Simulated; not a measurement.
# SiGeN (sextet): one geometry, many settings

What do other methods and options give for SiGeN (sextet) at this geometry, and how long do they take?

Computed with an electronic-structure code, Gaussian basis. Level: the settings change from run to run.

41 further runs of the same task are left out: 10 for a known fault of the program, 16 that didn't finish, 15 set aside as unsound or not needed. Runs told in other sessions of the task aren't counted.

### Step 1. The system

The geometry is a PBE0/def2-TZVP stationary point (not a proven minimum) of the parent state, kept for this charge and spin. No spin-orbit coupling is included. The filled d shell of Ge may be among the frozen orbitals whatever the setting's name suggests.

3 atoms, charge 0, spin multiplicity 6.

Atoms are counted from 1 here; the program's logs count them from 0.

Bond lengths: Ge1–N2 1.719 Å, N2–Si3 1.644 Å. Angles: Ge1–N2–Si3 180.0°.

### Step 2. HF (UHF)/cc-pVDZ

Contents of in.yaml:

```yaml
crystal:
  periodic: [false, false, false]
  atoms:
    - {symbol: Ge, position_ang: [0.000000, 0.000000, 1.693800]}
    - {symbol: N, position_ang: [0.000000, 0.000000, -0.024900]}
    - {symbol: Si, position_ang: [0.000000, 0.000000, -1.668900]}
basis:
  gaussian: {orbitals: cc-pVDZ}
magnetization: {spin_polarized: true, initial_magnetization: 5}
hamiltonian: {xc: hf}
accuracy: high
scf: {lower_state_search: off}
output: {orbitals: {seedname: orbitals}}
```

On the command line:

```
$ dft run in.yaml --threads 1 --pin off --events-out ev --progress --plain --max-ram 2393MiB
```

Output:

```text
Functional definition: HF
  name "HF"
  cite "Fock, Z. Phys. 61, 126 (1930) doi:10.1007/BF01340294"
  parent pbe
  exchange = exact_x
  correlation = 0
these checks for a lower state are left out or cut short: stability, starts, cluster_reference, orbital_swaps, neighbouring_geometries, increment
1159 factors; integrals over basis functions are off by at most 4.4e-9 eV
mean field evaluation 1: about -65807.9052 eV, gradient 8.6e0 eV
mean field evaluation 2: about -65807.9273 eV, gradient 8.7e0 eV
mean field evaluation 4: about -65808.7552 eV, gradient 1.9e0 eV
mean field evaluation 8: about -65808.7921 eV, gradient 2.9e-1 eV
mean field evaluation 16: about -65810.3000 eV, gradient 3.1e-6 eV
mean field evaluation 32: about -65810.6671 eV, gradient 2.1e-8 eV
mean field -65810.66707694 eV, -2418.4974070054 hartree, gradient 2.1e-8 eV, S^2 8.775998; 0 other end points of the search recorded, 0 dependent functions left out
reference -65810.66707694 eV, -2418.4974070054 hartree; 29, 24 occupied and 30, 35 virtual orbitals, 1159 factors
Total energy: -65810.66707694 eV, -2418.4974070054 hartree
Checks for a lower state left out: stability, starts, cluster_reference, orbital_swaps, neighbouring_geometries, increment
```

It took 2.9 s on 1 thread of Arm Neoverse V1, shared host.

From the report: ⟨S²⟩ of the determinant 8.776 (pure sextet: 8.75).

### Step 3. BCCD on UHF/cc-pVDZ

Contents of in.yaml:

```yaml
crystal:
  periodic: [false, false, false]
  atoms:
    - {symbol: Ge, position_ang: [0.000000, 0.000000, 1.693800]}
    - {symbol: N, position_ang: [0.000000, 0.000000, -0.024900]}
    - {symbol: Si, position_ang: [0.000000, 0.000000, -1.668900]}
basis:
  gaussian: {orbitals: cc-pVDZ, fitting: {mean_field: def2-universal-jkfit}}
magnetization: {spin_polarized: true, initial_magnetization: 5}
correlation: {method: bccd, electrons: outside_noble_gas}
scf: {omitted_lower_state_checks: [cluster_reference]}
```

Same command.

Output (excerpt; [...] marks lines left out):

```text
Functional definition: HF
  name "HF"
  cite "Fock, Z. Phys. 61, 126 (1930) doi:10.1007/BF01340294"
  parent pbe
[...]
471 factors; integrals over basis functions are off by at most 1.8e-2 eV
[...]
mean field -65810.66400165 eV, -2418.4972939903 hartree, gradient 2.7e-6 eV, S^2 8.776000; 14 other end points of the search recorded, 0 dependent functions left out
20 core orbitals not correlated: weight in the atoms' cores, before any rotation towards them, 0.994 or more for the frozen orbitals, at most 0.005 for the correlated occupied ones
reference -65810.66400165 eV, -2418.4972939903 hartree; 9, 4 occupied and 30, 35 virtual orbitals, 471 factors
second order -5.72272907 eV of doubles, -0.00000000 eV of singles
cycle   1  -6.26652032 eV  change   -5.4e-1 eV  update   9.0e-2
[...]
cycle  17  -6.66038698 eV  change    1.8e-6 eV  update   1.5e-5
WARN: the results are in doubt because among natural orbitals full CI differs from the method by -0.090 eV
Total energy: -65817.32438862 eV, -2418.7420586972 hartree
In doubt: among natural orbitals full CI differs from the method by -0.090 eV
Checks for a lower state left out: cluster_reference
```

Run time: 13 s. Hardware: 1 thread of Arm Neoverse V1, shared host.

From the report: ⟨S²⟩ of the determinant 8.776 (pure sextet: 8.75); correlation -6.6604 eV; largest double amplitude 0.12. Mind the lines of doubt at the end of the log.

### Step 4. MP2 on ROHF/STO-3G

Contents of in.yaml:

```yaml
crystal:
  periodic: [false, false, false]
  atoms:
    - {symbol: Ge, position_ang: [0.000000, 0.000000, 1.693800]}
    - {symbol: N, position_ang: [0.000000, 0.000000, -0.024900]}
    - {symbol: Si, position_ang: [0.000000, 0.000000, -1.668900]}
basis:
  gaussian: {orbitals: STO-3G}
magnetization: {spin_polarized: false, initial_magnetization: 5}
correlation: {method: mp2, electrons: outside_noble_gas}
scf: {lower_state_search: light}
```

The command is unchanged.

Output (excerpt; [...] marks lines left out):

```text
Functional definition: HF
  name "HF"
  cite "Fock, Z. Phys. 61, 126 (1930) doi:10.1007/BF01340294"
  parent pbe
[...]
339 factors; integrals over basis functions are off by at most 2.1e-5 eV
[...]
mean field -65057.58318384 eV, -2390.8220843923 hartree, gradient 2.6e-6 eV, S^2 8.750000; 14 other end points of the search recorded, 0 dependent functions left out
[...]
20 core orbitals not correlated, not the lowest: weight in the atoms' cores, before any rotation towards them, 0.766 or more for the frozen orbitals, at most 0.181 for the correlated occupied ones
reference -65057.58318384 eV, -2390.8220843923 hartree; 9, 4 occupied and 3, 8 virtual orbitals, 339 factors
second order -1.50861791 eV of doubles, -0.02924670 eV of singles
Total energy: -65059.12104844 eV, -2390.8785998742 hartree
```

Run time: 3.6 s. Hardware: 1 thread of Arm Neoverse V1, shared host.

### Step 5. MP2 on ROHF/cc-pVDZ

Edit in.yaml of step 4 so:

```diff
@@ -7,5 +7,4 @@
 basis:
-  gaussian: {orbitals: STO-3G}
+  gaussian: {orbitals: cc-pVDZ}
 magnetization: {spin_polarized: false, initial_magnetization: 5}
 correlation: {method: mp2, electrons: outside_noble_gas}
-scf: {lower_state_search: light}
```

Launched as before.

Output (excerpt; [...] marks lines left out):

```text
Functional definition: HF
  name "HF"
  cite "Fock, Z. Phys. 61, 126 (1930) doi:10.1007/BF01340294"
  parent pbe
[...]
650 factors; integrals over basis functions are off by at most 6.5e-4 eV
[...]
mean field -65810.43167385 eV, -2418.4887561011 hartree, gradient 1.7e-6 eV, S^2 8.750000; 15 other end points of the search recorded, 0 dependent functions left out
[...]
20 core orbitals not correlated: weight in the atoms' cores, before any rotation towards them, 0.994 or more for the frozen orbitals, at most 0.005 for the correlated occupied ones
reference -65810.43167385 eV, -2418.4887561011 hartree; 9, 4 occupied and 30, 35 virtual orbitals, 650 factors
second order -5.84120380 eV of doubles, -0.14117686 eV of singles
Total energy: -65816.41405451 eV, -2418.7086045354 hartree
```

It took 17 s on 1 thread of Arm Neoverse V1, shared host.

### Step 6. BCCD on UHF/cc-pVDZ

Contents of in.yaml:

```yaml
crystal:
  periodic: [false, false, false]
  atoms:
    - {symbol: Ge, position_ang: [0.000000, 0.000000, 1.693800]}
    - {symbol: N, position_ang: [0.000000, 0.000000, -0.024900]}
    - {symbol: Si, position_ang: [0.000000, 0.000000, -1.668900]}
basis:
  gaussian: {orbitals: cc-pVDZ, fitting: {mean_field: def2-universal-jkfit}}
magnetization: {spin_polarized: true, initial_magnetization: 5}
correlation: {method: bccd, electrons: outside_noble_gas, diis_vectors: 2}
output: {forces: true}
```

Same command.

Output (excerpt; [...] marks lines left out):

```text
Functional definition: HF
  name "HF"
  cite "Fock, Z. Phys. 61, 126 (1930) doi:10.1007/BF01340294"
  parent pbe
[...]
471 factors; integrals over basis functions are off by at most 1.8e-2 eV
[...]
mean field -65810.66400165 eV, -2418.4972939903 hartree, gradient 2.7e-6 eV, S^2 8.776000; 22 other end points of the search recorded, 0 dependent functions left out
determinant -65810.66400165 eV, -2418.4972939903 hartree, with singles and doubles -65817.32075204 eV, -2418.7419250553 hartree
determinant -65810.39394265 eV, -2418.4873695051 hartree, with singles and doubles -65817.18316526 eV, -2418.7368688341 hartree
determinant -65810.29685988 eV, -2418.4838017792 hartree, with singles and doubles -65816.91955477 eV, -2418.7271813274 hartree
determinant -65809.99177120 eV, -2418.4725899771 hartree, with singles and doubles -65816.75082065 eV, -2418.7209804630 hartree
[...]
20 core orbitals not correlated: weight in the atoms' cores, before any rotation towards them, 0.994 or more for the frozen orbitals, at most 0.005 for the correlated occupied ones
reference -65810.66400165 eV, -2418.4972939903 hartree; 9, 4 occupied and 30, 35 virtual orbitals, 471 factors
second order -5.72272907 eV of doubles, -0.00000000 eV of singles
cycle   1  -6.66393933 eV  change    1.1e-2 eV  update   2.5e-2
[...]
cycle  43  -6.66038243 eV  change   -1.3e-7 eV  update   3.3e-7
WARN: the results are in doubt because among natural orbitals full CI differs from the method by -0.090 eV
[...]
Total energy: -65817.32438408 eV, -2418.7420585301 hartree
Atom 0 at     0.000000     0.000000     1.693800 Å, force     0.000000    -0.000000     5.380628 eV/Å
Atom 1 at     0.000000     0.000000    -0.024900 Å, force    -0.000000    -0.000000     0.185277 eV/Å
Atom 2 at     0.000000     0.000000    -1.668900 Å, force     0.000000     0.000000    -5.565905 eV/Å
Dipole moment:    -0.000000     0.000000    -0.179109 e Å
In doubt: among natural orbitals full CI differs from the method by -0.090 eV
```

It took 54 s on 1 thread of Arm Neoverse V1, shared host.

From the report: ⟨S²⟩ of the determinant 8.776 (pure sextet: 8.75); correlation -6.6604 eV; largest double amplitude 0.12. Mind the lines of doubt at the end of the log.

### Step 7. NEVPT2(5,10)/cc-pVDZ

Contents of in.yaml:

```yaml
crystal:
  periodic: [false, false, false]
  atoms:
    - {symbol: Ge, position_ang: [0.000000, 0.000000, 1.693800]}
    - {symbol: N, position_ang: [0.000000, 0.000000, -0.024900]}
    - {symbol: Si, position_ang: [0.000000, 0.000000, -1.668900]}
basis:
  gaussian: {orbitals: cc-pVDZ}
magnetization: {spin_polarized: false, initial_magnetization: 5}
correlation: {method: sc_nevpt2, electrons: outside_noble_gas, active_space: {window: {electrons: 5, orbitals: 10}, states: [{multiplicity: 6, weights: [0.5, 1]}]}}
accuracy: high
```

The command is unchanged.

Output (excerpt; [...] marks lines left out):

```text
Functional definition: HF
  name "HF"
  cite "Fock, Z. Phys. 61, 126 (1930) doi:10.1007/BF01340294"
  parent pbe
[...]
1159 factors; integrals over basis functions are off by at most 4.4e-9 eV
[...]
mean field -65810.43198688 eV, -2418.4887676049 hartree, gradient 4.2e-8 eV, S^2 8.750000; 15 other end points of the search recorded, 0 dependent functions left out
reference -65810.43198688 eV, -2418.4887676049 hartree; 29, 24 occupied and 30, 35 virtual orbitals, 1159 factors
state -65810.53527741 eV, -2418.4925634618 hartree
state -65810.21376922 eV, -2418.4807482539 hartree
state -65810.53527741 eV, -2418.4925634618 hartree; corrected -65816.45223501 eV, -2418.7100076432 hartree
state -65810.21376922 eV, -2418.4807482539 hartree; corrected -65816.11246096 eV, -2418.6975211768 hartree
state -65810.20035833 eV, -2418.4802554128 hartree
state -65809.85634811 eV, -2418.4676132704 hartree
state -65810.20035833 eV, -2418.4802554128 hartree; corrected -65816.23107136 eV, -2418.7018800286 hartree
state -65809.85634811 eV, -2418.4676132704 hartree; corrected -65815.86231072 eV, -2418.6883283251 hartree
state -65810.53527741 eV, -2418.4925634618 hartree; corrected -65816.45223501 eV, -2418.7100076432 hartree
state -65810.21376922 eV, -2418.4807482539 hartree; corrected -65816.11246096 eV, -2418.6975211768 hartree
Total energy: -65816.22571898 eV, -2418.7016833323 hartree
```

It took 1.7 min on 1 thread of Arm Neoverse V1, shared host; peak memory 0.26 GiB.

From the report: 140 determinants; active occupations (of the averaged states) 1.00, 1.00, 1.00, 1.00, 0.67, 0.33, 0.00, 0.00, 0.00, 0.00.

### Step 8. The runs in one table

 † marks a result that the program doubts.

| level | correlated | functions | energy (eV) | time |
| --- | --- | --- | --- | --- |
| HF (UHF)/cc-pVDZ |  | 59 | -65810.6671 | 2.9 s |
| BCCD on UHF/cc-pVDZ † | outside noble gas | 59 | -65817.3244 | 13 s |
| MP2 on ROHF/STO-3G | outside noble gas | 32 | -65059.1210 | 3.6 s |
| MP2 on ROHF/cc-pVDZ | outside noble gas | 59 | -65816.4141 | 17 s |
| BCCD on UHF/cc-pVDZ † | outside noble gas | 59 | -65817.3244 | 54 s |
| NEVPT2(5,10)/cc-pVDZ (mean of several states) | outside noble gas | 59 | -65816.2257 | 1.7 min |

### Step 9. Outcome

```
quantity                                                   value
    runs                                                       6
quickest                                 HF (UHF)/cc-pVDZ, 2.9 s
 slowest  NEVPT2(5,10)/cc-pVDZ (mean of several states), 1.7 min
```

What this shows: Total energies in different bases, with other cores or another treatment of relativity can't be set against each other. «valence» and «outside noble gas» are the program's key words; the logs give how many orbitals each freezes, and for Ga to Kr the 3d shell needn't follow the word's plain sense. NEVPT2(5,10)/cc-pVDZ (mean of several states) took 36 times as long as HF (UHF)/cc-pVDZ; the jobs differ in more than the method.
